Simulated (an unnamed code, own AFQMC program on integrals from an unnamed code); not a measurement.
**Ga2Si (singlet): quantum Monte Carlo beside coupled cluster, cc-pVDZ**

How near does AFQMC come to the top of the ladder for Ga2Si (singlet)?

unnamed code, Gaussian basis, and an in-house AFQMC program on its integrals; all values are calculated.

The runs, in order: PBE (unrestricted); r2SCAN (unrestricted); PBE0 (unrestricted); B3LYP (unrestricted); wB97M-V (unrestricted); B2PLYP (unrestricted); CCSD(T) on RHF; CCSDT(Q) on RHF; CCSD(T) on RHF; MP2 on RHF; Phaseless AFQMC, CISD trial on RHF; Phaseless AFQMC, single-determinant trial on RHF; Free-projection AFQMC, CISD trial on RHF; Free-projection AFQMC, first-order trial on RHF; UHF; CCSD(T) on UHF; CCSDT(Q) on UHF; Phaseless AFQMC, CISD trial on UHF; Phaseless AFQMC, single-determinant trial on UHF; Free-projection AFQMC, CISD trial on UHF; Free-projection AFQMC, first-order trial on UHF.

1 further run of the same task is left out (it didn't finish).

### Step 1. The system

The geometry is a PBE0/def2-TZVP stationary point (not a proven minimum). No spin-orbit coupling is included. The filled d shell of Ga may be among the frozen orbitals whatever the setting's name suggests; the logs give the count.

3 atoms, charge 0, spin multiplicity 1.

Atoms are counted from 1 here; the program's logs count them from 0.

Bond lengths: Ga1–Si2 2.551 Å, Si2–Ga3 2.551 Å. Angles: Ga1–Si2–Ga3 180.0°.

Geometry (Å):

```mol
Ga2Si
  3D, bonds by distance, orders not assigned

  3  2  0  0  0  0  0  0  0  0999 V2000
    0.0000    0.0000    2.5507 Ga  0  0
    0.0000    0.0000    0.0000 Si  0  0
    0.0000    0.0000   -2.5507 Ga  0  0
  1  2  8  0
  2  3  8  0
M  END
```

### Step 2. PBE (unrestricted)

in.yaml

```yaml
crystal:
  periodic: [false, false, false]
  atoms:
    - {symbol: Ga, position_ang: [0.000000, 0.000000, 2.550700]}
    - {symbol: Si, position_ang: [0.000000, 0.000000, 0.000000]}
    - {symbol: Ga, position_ang: [0.000000, 0.000000, -2.550700]}
basis:
  gaussian: {orbitals: cc-pVDZ}
magnetization: {spin_polarized: true, initial_magnetization: 0}
hamiltonian: {xc: {name: PBE}}
output: {orbitals: {seedname: orbitals}}
```

Run with:

```sh
> dft run in.yaml --threads 1 --pin off --events-out ev --progress --plain --max-ram 1843MiB
```

The log of the run, shortened:

```text
Functional definition: PBE
  name "PBE"
  cite "Perdew, Burke & Ernzerhof, Phys. Rev. Lett. 77, 3865 (1996) doi:10.1103/PhysRevLett.77.3865"
  parent pbe
[...]
833 factors; integrals over basis functions are off by at most 6.4e-4 eV
[...]
mean field -112610.21606740 eV, -4138.3491105308 hartree, gradient 9.1e-7 eV, S^2 1.005889; 20 other end points of the search recorded, 0 dependent functions left out
reference -112610.21610163 eV, -4138.3491117888 hartree; 38, 38 occupied and 34, 34 virtual orbitals, 833 factors
Total energy: -112610.21610163 eV, -4138.3491117888 hartree
```

It took 37 s on 1 thread of Arm Neoverse V2, shared host.

From the report: ⟨S²⟩ of the determinant 1.006 (pure singlet: 0.00). The determinant is far from a pure spin state, so its energy mixes those of several spin states (harmless only where they are near-degenerate, as at dissociation).

### Step 3. r2SCAN (unrestricted)

Changes to in.yaml since step 2:

```diff
@@ -9,3 +9,2 @@
 magnetization: {spin_polarized: true, initial_magnetization: 0}
-hamiltonian: {xc: {name: PBE}}
-output: {orbitals: {seedname: orbitals}}
+hamiltonian: {xc: {name: r2SCAN}}
```

Launched as before.

The log of the run, shortened:

```text
Functional definition: r2SCAN
  name "r2SCAN"
  cite "Furness, Kaplan, Ning, Perdew & Sun, J. Phys. Chem. Lett. 11, 8208 (2020) doi:10.1021/acs.jpclett.0c02405"
  cite "Furness, Kaplan, Ning, Perdew & Sun, J. Phys. Chem. Lett. 11, 9248 (2020) doi:10.1021/acs.jpclett.0c03077"
  parent r2scan
[...]
833 factors; integrals over basis functions are off by at most 6.4e-4 eV
[...]
mean field -112628.24227169 eV, -4139.0115613202 hartree, gradient 2.1e-6 eV, S^2 1.012098; 16 other end points of the search recorded, 0 dependent functions left out
reference -112628.24228587 eV, -4139.0115618412 hartree; 38, 38 occupied and 34, 34 virtual orbitals, 833 factors
Total energy: -112628.24228587 eV, -4139.0115618412 hartree
```

Run time: 84 s. Hardware: 1 thread of Arm Neoverse V2, shared host.

From the report: ⟨S²⟩ of the determinant 1.012 (pure singlet: 0.00). The determinant is far from a pure spin state, so its energy mixes those of several spin states (harmless only where they are near-degenerate, as at dissociation).

### Step 4. PBE0 (unrestricted)

Changes to in.yaml since step 3:

```diff
@@ -9,2 +9,3 @@
 magnetization: {spin_polarized: true, initial_magnetization: 0}
-hamiltonian: {xc: {name: r2SCAN}}
+hamiltonian: {xc: {name: PBE0}}
+output: {orbitals: {seedname: orbitals}}
```

The command is unchanged.

The log of the run, shortened:

```text
Functional definition: PBE0
  name "PBE0"
  cite "Adamo & Barone, J. Chem. Phys. 110, 6158 (1999) doi:10.1063/1.478522"
  cite "Perdew, Burke & Ernzerhof, Phys. Rev. Lett. 77, 3865 (1996) doi:10.1103/PhysRevLett.77.3865"
  parent pbe
[...]
833 factors; integrals over basis functions are off by at most 6.4e-4 eV
[...]
mean field -112612.81129889 eV, -4138.4444835291 hartree, gradient 3.6e-6 eV, S^2 1.007534; 16 other end points of the search recorded, 0 dependent functions left out
reference -112612.81132445 eV, -4138.4444844685 hartree; 38, 38 occupied and 34, 34 virtual orbitals, 833 factors
Total energy: -112612.81132445 eV, -4138.4444844685 hartree
```

Wall time 38 s (1 thread of Arm Neoverse V2, shared host); peak memory 0.3 GiB.

From the report: ⟨S²⟩ of the determinant 1.008 (pure singlet: 0.00). The determinant is far from a pure spin state, so its energy mixes those of several spin states (harmless only where they are near-degenerate, as at dissociation).

### Step 5. B3LYP (unrestricted)

Changes to in.yaml since step 4:

```diff
@@ -9,3 +9,2 @@
 magnetization: {spin_polarized: true, initial_magnetization: 0}
-hamiltonian: {xc: {name: PBE0}}
-output: {orbitals: {seedname: orbitals}}
+hamiltonian: {xc: {name: B3LYP}}
```

Launched as before.

The log of the run, shortened:

```text
Functional definition: B3LYP
  name "B3LYP"
  cite "Stephens, Devlin, Chabalowski & Frisch, J. Phys. Chem. 98, 11623 (1994) doi:10.1021/j100096a001"
  cite "Becke, Phys. Rev. A 38, 3098 (1988) doi:10.1103/PhysRevA.38.3098"
  cite "Lee, Yang & Parr, Phys. Rev. B 37, 785 (1988) doi:10.1103/PhysRevB.37.785"
  cite "Vosko, Wilk & Nusair, Can. J. Phys. 58, 1200 (1980) doi:10.1139/p80-159"
[...]
833 factors; integrals over basis functions are off by at most 6.4e-4 eV
[...]
mean field -112633.22823380 eV, -4139.1947920478 hartree, gradient 5.2e-6 eV, S^2 1.005139; 16 other end points of the search recorded, 0 dependent functions left out
reference -112633.22844925 eV, -4139.1947999657 hartree; 38, 38 occupied and 34, 34 virtual orbitals, 833 factors
Total energy: -112633.22844925 eV, -4139.1947999657 hartree
```

Run time: 40 s. Hardware: 1 thread of Arm Neoverse V2, shared host; peak memory 0.3 GiB.

From the report: ⟨S²⟩ of the determinant 1.005 (pure singlet: 0.00). The determinant is far from a pure spin state, so its energy mixes those of several spin states (harmless only where they are near-degenerate, as at dissociation).

### Step 6. wB97M-V (unrestricted)

Changes to in.yaml since step 5:

```diff
@@ -9,2 +9,3 @@
 magnetization: {spin_polarized: true, initial_magnetization: 0}
-hamiltonian: {xc: {name: B3LYP}}
+hamiltonian: {xc: {name: wB97M-V}}
+output: {orbitals: {seedname: orbitals}}
```

Same command.

The log of the run, shortened:

```text
Functional definition: wB97M-V
  name "wB97M-V"
  cite "Mardirossian & Head-Gordon, J. Chem. Phys. 144, 214110 (2016) doi:10.1063/1.4952647"
  cite "Becke, J. Chem. Phys. 107, 8554 (1997) doi:10.1063/1.475007"
  cite "Vydrov & Van Voorhis, J. Chem. Phys. 133, 244103 (2010) doi:10.1063/1.3521275"
  # Of w^i u^j: cxij and so on, Table III.
[...]
  gx(w, u) = 1 - cx + cx01*u + cx10*w
[...]
833 factors; integrals over basis functions are off by at most 6.4e-4 eV
227 factors; integrals over basis functions are off by at most 1.1e-5 eV
[...]
mean field -112623.59288683 eV, -4138.8406995779 hartree, gradient 2.0e-5 eV, S^2 1.001601; 8 other end points of the search recorded, 0 dependent functions left out
reference -112623.59292473 eV, -4138.8407009707 hartree; 38, 38 occupied and 34, 34 virtual orbitals, 833 factors
Total energy: -112623.59292473 eV, -4138.8407009707 hartree
```

Run time: 57 s. Hardware: 1 thread of Arm Neoverse V2, shared host; peak memory 0.43 GiB.

From the report: ⟨S²⟩ of the determinant 1.002 (pure singlet: 0.00). The determinant is far from a pure spin state, so its energy mixes those of several spin states (harmless only where they are near-degenerate, as at dissociation).

### Step 7. B2PLYP (unrestricted)

Changes to in.yaml since step 6:

```diff
@@ -9,3 +9,3 @@
 magnetization: {spin_polarized: true, initial_magnetization: 0}
-hamiltonian: {xc: {name: wB97M-V}}
-output: {orbitals: {seedname: orbitals}}
+hamiltonian: {xc: {name: B2PLYP}}
+correlation: {electrons: outside_noble_gas}
```

Same command.

The log of the run, shortened:

```text
Functional definition: B2PLYP
  name "B2PLYP"
  cite "Grimme, J. Chem. Phys. 124, 034108 (2006) doi:10.1063/1.2148954"
  cite "Becke, Phys. Rev. A 38, 3098 (1988) doi:10.1103/PhysRevA.38.3098"
  cite "Lee, Yang & Parr, Phys. Rev. B 37, 785 (1988) doi:10.1103/PhysRevB.37.785"
[...]
833 factors; integrals over basis functions are off by at most 6.4e-4 eV
[...]
mean field -112602.32123342 eV, -4138.0589807336 hartree, gradient 1.3e-6 eV, S^2 1.008851; 16 other end points of the search recorded, 0 dependent functions left out
33 core orbitals not correlated: weight in the atoms' cores, before any rotation towards them, 0.999 or more for the frozen orbitals, at most 0.001 for the correlated occupied ones
reference -112602.32137034 eV, -4138.0589857651 hartree; 5, 5 occupied and 34, 34 virtual orbitals, 833 factors
second order -5.39830058 eV of doubles, -0.00000000 eV of singles
Total energy: -112603.77891149 eV, -4138.1125494146 hartree
```

It took 59 s on 1 thread of Arm Neoverse V2, shared host; peak memory 0.35 GiB.

From the report: ⟨S²⟩ of the determinant 1.009 (pure singlet: 0.00). The determinant is far from a pure spin state, so its energy mixes those of several spin states (harmless only where they are near-degenerate, as at dissociation).

### Step 8. CCSD(T) on RHF

Changes to in.yaml since step 7:

```diff
@@ -8,4 +8,3 @@
   gaussian: {orbitals: cc-pVDZ}
-magnetization: {spin_polarized: true, initial_magnetization: 0}
-hamiltonian: {xc: {name: B2PLYP}}
-correlation: {electrons: outside_noble_gas}
+magnetization: {spin_polarized: false}
+correlation: {method: ccsd_t, electrons: outside_noble_gas, hamiltonian_folder: ham}
```

Launched as before.

The log of the run, shortened:

```text
Functional definition: HF
  name "HF"
  cite "Fock, Z. Phys. 61, 126 (1930) doi:10.1007/BF01340294"
  parent pbe
[...]
833 factors; integrals over basis functions are off by at most 6.4e-4 eV
[...]
mean field -112526.71401733 eV, -4135.2804667905 hartree, gradient 6.9e-7 eV, S^2 0.000000; 10 other end points of the search recorded, 0 dependent functions left out; unrestricted orbitals would lower it
[...]
reference -112526.71401733 eV, -4135.2804667905 hartree; 5, 5 occupied and 34, 34 virtual orbitals, 833 factors
second order -4.36123042 eV of doubles, -0.00000000 eV of singles
cycle   1  -5.51701281 eV  change   -5.5e-4 eV  update   4.0e-3
[...]
cycle  10  -5.51967863 eV  change   -1.3e-6 eV  update   6.6e-6
perturbative correction -0.27949329 eV, -0.0102711889 hartree
Total energy: -112532.51318924 eV, -4135.4935824276 hartree
```

It took 7 s on 1 thread of Arm Neoverse V2, shared host.

From the report: correlation -5.7992 eV; T1 0.025; largest double amplitude 0.13.

This run also writes the integrals to the folder ham.

### Step 9. CCSDT(Q) on RHF

Changes to in.yaml since step 8:

```diff
@@ -9,2 +9,2 @@
 magnetization: {spin_polarized: false}
-correlation: {method: ccsd_t, electrons: outside_noble_gas, hamiltonian_folder: ham}
+correlation: {method: ccsdt_q, electrons: outside_noble_gas}
```

The command is unchanged.

The log of the run, shortened:

```text
Functional definition: HF
  name "HF"
  cite "Fock, Z. Phys. 61, 126 (1930) doi:10.1007/BF01340294"
  parent pbe
[...]
1397 factors; integrals over basis functions are off by at most 1.7e-7 eV
[...]
mean field -112526.71407413 eV, -4135.2804688780 hartree, gradient 6.7e-7 eV, S^2 0.000000; 9 other end points of the search recorded, 0 dependent functions left out; unrestricted orbitals would lower it
[...]
reference -112526.71407413 eV, -4135.2804688780 hartree; 5, 5 occupied and 34, 34 virtual orbitals, 1397 factors
second order -4.36125757 eV of doubles, -0.00000000 eV of singles
cycle   1  -5.08727486 eV  change   -7.3e-1 eV  update   1.2e-1
[...]
cycle  38  -5.91153721 eV  change   -6.2e-8 eV  update   1.7e-7
perturbative correction -0.08041195 eV, -0.0029550846 hartree
WARN: these amplitudes may be one of several solutions (largest doubles amplitude 0.57, level shift 0.00 eV)
Total energy: -112532.70602329 eV, -4135.5006689482 hartree
```

Wall time 17 s (1 thread of Arm Neoverse V2, shared host); peak memory 0.25 GiB.

From the report: correlation -5.9919 eV; T1 0.026; largest double amplitude 0.57. The report flags that the cluster equations may have other roots.

### Step 10. CCSD(T) on RHF

Changes to in.yaml since step 9:

```diff
@@ -7,4 +7,4 @@
 basis:
-  gaussian: {orbitals: cc-pVDZ}
+  gaussian: {orbitals: def2-TZVPP}
 magnetization: {spin_polarized: false}
-correlation: {method: ccsdt_q, electrons: outside_noble_gas}
+correlation: {method: ccsd_t, electrons: outside_noble_gas}
```

Launched as before.

The log of the run, shortened:

```text
Functional definition: HF
  name "HF"
  cite "Fock, Z. Phys. 61, 126 (1930) doi:10.1007/BF01340294"
  parent pbe
[...]
899 factors; integrals over basis functions are off by at most 9.8e-4 eV
[...]
mean field -112528.50914051 eV, -4135.3464363506 hartree, gradient 4.1e-6 eV, S^2 0.000000; 10 other end points of the search recorded, 0 dependent functions left out; unrestricted orbitals would lower it
[...]
reference -112528.50914051 eV, -4135.3464363506 hartree; 5, 5 occupied and 100, 100 virtual orbitals, 899 factors
second order -5.29870724 eV of doubles, -0.00000000 eV of singles
cycle   1  -6.33451501 eV  change   -2.1e-1 eV  update   2.9e-2
[...]
cycle  11  -6.35803390 eV  change   -9.2e-6 eV  update   1.2e-5
perturbative correction -0.38765906 eV, -0.0142462076 hartree
Total energy: -112535.25483346 eV, -4135.5943359943 hartree
```

Run time: 22 s. Hardware: 1 thread of Arm Neoverse V2, shared host; peak memory 0.39 GiB.

From the report: correlation -6.7457 eV; T1 0.022; largest double amplitude 0.12.

### Step 11. MP2 on RHF

Changes to in.yaml since step 10:

```diff
@@ -7,4 +7,4 @@
 basis:
-  gaussian: {orbitals: def2-TZVPP}
+  gaussian: {orbitals: "def2-QZVPP.json"}
 magnetization: {spin_polarized: false}
-correlation: {method: ccsd_t, electrons: outside_noble_gas}
+correlation: {method: mp2, electrons: outside_noble_gas}
```

The command is unchanged.

The log of the run, shortened:

```text
Functional definition: HF
  name "HF"
  cite "Fock, Z. Phys. 61, 126 (1930) doi:10.1007/BF01340294"
  parent pbe
[...]
1635 factors; integrals over basis functions are off by at most 5.9e-4 eV
[...]
mean field -112530.89946371 eV, -4135.4342791080 hartree, gradient 1.1e-6 eV, S^2 0.000000; 11 other end points of the search recorded, 0 dependent functions left out; unrestricted orbitals would lower it
33 core orbitals not correlated: weight in the atoms' cores, before any rotation towards them, 0.999 or more for the frozen orbitals, at most 0.000 for the correlated occupied ones
reference -112530.89946371 eV, -4135.4342791080 hartree; 5, 5 occupied and 210, 210 virtual orbitals, 1635 factors
second order -5.65400289 eV of doubles, -0.00000000 eV of singles
Total energy: -112536.55346659 eV, -4135.6420598817 hartree
```

Run time: 63 s. Hardware: 1 thread of Arm Neoverse V2, shared host; peak memory 0.7 GiB.

### Step 12. Phaseless AFQMC, CISD trial on RHF

It reads the integrals that the CCSD(T) run on this determinant wrote.

Run with:

```sh
> afqmc ham --method phaseless --trial cisd --walkers 60 --populations 1 --least-time 40 --time-step 0.005 --steps-per-block 50 --equilibration-blocks 28 --max-blocks 300 --target-error 0.00038 --factor-cut 1e-05 --seed 7053 --release-times 0.24,0.51,0.99,1.62,2.4 --release-step 0.03 --release-every 4 --taylor-order 6
```

The log of the run:

```text
orbitals 39  electrons 5 5  factors 298 of 833
reference energy -4135.28046679 Eh
CCSD correlation -0.20284431 Eh in 16 cycles, weight of the determinant in the CISD state 0.7924
energy of the start -4135.483311 Eh
 block  time / (1/Eh)  mean weight  energy / Eh
     1     0.250  0.9994  -4135.479397
     2     0.500  0.9995  -4135.478899
     3     0.750  1.0004  -4135.479226
     4     1.000  1.0011  -4135.480367
     5     1.250  1.0008  -4135.481542
     6     1.500  1.0008  -4135.481753
     7     1.750  0.9982  -4135.482726
     8     2.000  0.9986  -4135.482125
     9     2.250  0.9993  -4135.485810
    10     2.500  1.0017  -4135.488860
    17     4.250  1.0005  -4135.494523
    25     6.250  1.0015  -4135.495832
    33     8.250  0.9997  -4135.491141
    41    10.250  0.9995  -4135.492744
    49    12.250  1.0011  -4135.496058
    57    14.250  0.9995  -4135.492856
    65    16.250  1.0008  -4135.490585
    73    18.250  1.0029  -4135.472173
    81    20.250  1.0017  -4135.497733
    89    22.250  1.0000  -4135.490366
    97    24.250  1.0004  -4135.508990
   105    26.250  0.9981  -4135.503629
   113    28.250  1.0012  -4135.492037
   121    30.250  0.9979  -4135.495274
   129    32.250  1.0001  -4135.496534
   137    34.250  0.9995  -4135.492255
   145    36.250  1.0002  -4135.500664
   153    38.250  1.0003  -4135.498967
   161    40.250  1.0010  -4135.495178
   169    42.250  0.9989  -4135.480182
   177    44.250  1.0022  -4135.490746
   185    46.250  0.9994  -4135.495446
   193    48.250  0.9979  -4135.522554
   201    50.250  1.0025  -4135.537069
   209    52.250  1.0017  -4135.501939
   217    54.250  0.9986  -4135.490522
   225    56.250  0.9909  -4135.494282
   233    58.250  1.0009  -4135.502307
   241    60.250  1.0025  -4135.505377
   249    62.250  1.0015  -4135.491357
   257    64.250  1.0009  -4135.531409
   265    66.250  1.0007  -4135.501275
   273    68.250  1.0009  -4135.497095
   281    70.250  1.0003  -4135.484291
   289    72.250  0.9985  -4135.498205
   297    74.250  1.0006  -4135.495383
   305    76.250  0.9992  -4135.501160
   313    78.250  1.0018  -4135.488977
   321    80.250  1.0015  -4135.495439
blocks merged  error / Eh  count
     1  0.000519  300
     2  0.000664  150
     4  0.000847  75
     8  0.001027  37
    16  0.001271  18
    32  0.001370  9
released: time / (1/Eh)  energy / Eh  error  mean overlap
  0.24  -4135.499695  0.001246  0.9922
  0.51  -4135.499380  0.001410  0.9937
  0.99  -4135.500129  0.001307  0.9782
  1.62  -4135.500024  0.000948  0.9829
  2.40  -4135.498974  0.001532  0.9691
energy -4135.498425 +/- 0.001271 Eh
```

Energy -112532.6450 ± 0.0346 eV. The run doesn't count as converged. Caveats: constraint bias not in the error; error above the target.

### Step 13. Phaseless AFQMC, single-determinant trial on RHF

It reads the integrals that the CCSD(T) run on this determinant wrote.

Run with:

```sh
> afqmc ham --method phaseless --trial hf --walkers 120 --populations 1 --least-time 40 --time-step 0.005 --steps-per-block 20 --equilibration-blocks 112 --max-blocks 600 --target-error 0.00114 --factor-cut 1e-05 --seed 7614 --taylor-order 6
```

The log of the run:

```text
orbitals 39  electrons 5 5  factors 298 of 833
reference energy -4135.28046679 Eh
CCSD correlation -0.20284431 Eh in 16 cycles, weight of the determinant in the CISD state 0.7924
energy of the start -4135.280467 Eh
 block  time / (1/Eh)  mean weight  energy / Eh
     1     0.100  1.0005  -4135.300994
     2     0.200  1.0006  -4135.318763
     3     0.300  0.9998  -4135.337203
     4     0.400  1.0017  -4135.353032
     5     0.500  1.0007  -4135.365431
     6     0.600  1.0001  -4135.378642
     7     0.700  1.0011  -4135.386142
     8     0.800  1.0005  -4135.394527
     9     0.900  0.9994  -4135.406736
    10     1.000  1.0011  -4135.408640
    18     1.800  1.0003  -4135.444757
    35     3.500  0.9996  -4135.475383
    52     5.200  0.9996  -4135.467283
    69     6.900  0.9999  -4135.481856
    86     8.600  0.9989  -4135.512231
   103    10.300  1.0005  -4135.446001
   120    12.000  1.0002  -4135.483138
   137    13.700  1.0006  -4135.488563
   154    15.400  1.0014  -4135.503737
   171    17.100  1.0004  -4135.488279
   188    18.800  0.9997  -4135.491428
   205    20.500  0.9994  -4135.472379
   222    22.200  0.9989  -4135.468092
   239    23.900  1.0007  -4135.512163
   256    25.600  1.0013  -4135.495423
   273    27.300  0.9993  -4135.486647
   290    29.000  1.0010  -4135.537527
   307    30.700  0.9999  -4135.485713
   324    32.400  1.0003  -4135.497299
   341    34.100  0.9998  -4135.485566
   358    35.800  0.9995  -4135.504369
   375    37.500  0.9991  -4135.494611
   392    39.200  1.0006  -4135.496423
   409    40.900  0.9993  -4135.484374
   426    42.600  0.9993  -4135.476120
   443    44.300  1.0009  -4135.495097
   460    46.000  1.0001  -4135.506824
   477    47.700  1.0008  -4135.510176
   494    49.400  0.9994  -4135.464667
   511    51.100  1.0010  -4135.483191
   528    52.800  1.0005  -4135.496409
   545    54.500  0.9997  -4135.497243
   562    56.200  0.9998  -4135.485157
   579    57.900  1.0006  -4135.486877
   596    59.600  1.0003  -4135.503384
   613    61.300  1.0009  -4135.479765
   630    63.000  1.0004  -4135.499281
   647    64.700  0.9997  -4135.487953
   664    66.400  1.0012  -4135.492754
   681    68.100  0.9991  -4135.490081
   698    69.800  1.0017  -4135.498129
blocks merged  error / Eh  count
     1  0.000643  600
     2  0.000840  300
     4  0.001101  150
     8  0.001424  75
    16  0.001647  37
    32  0.001767  18
    64  0.002281  9
energy -4135.493646 +/- 0.001767 Eh
```

Energy -112532.5149 ± 0.0481 eV. Caveats: constraint bias not in the error; error above the target. The error still grows with block length (0.0448 to 0.0621 eV), so the bar may be too small.

(Continued in part 2 of 2.)
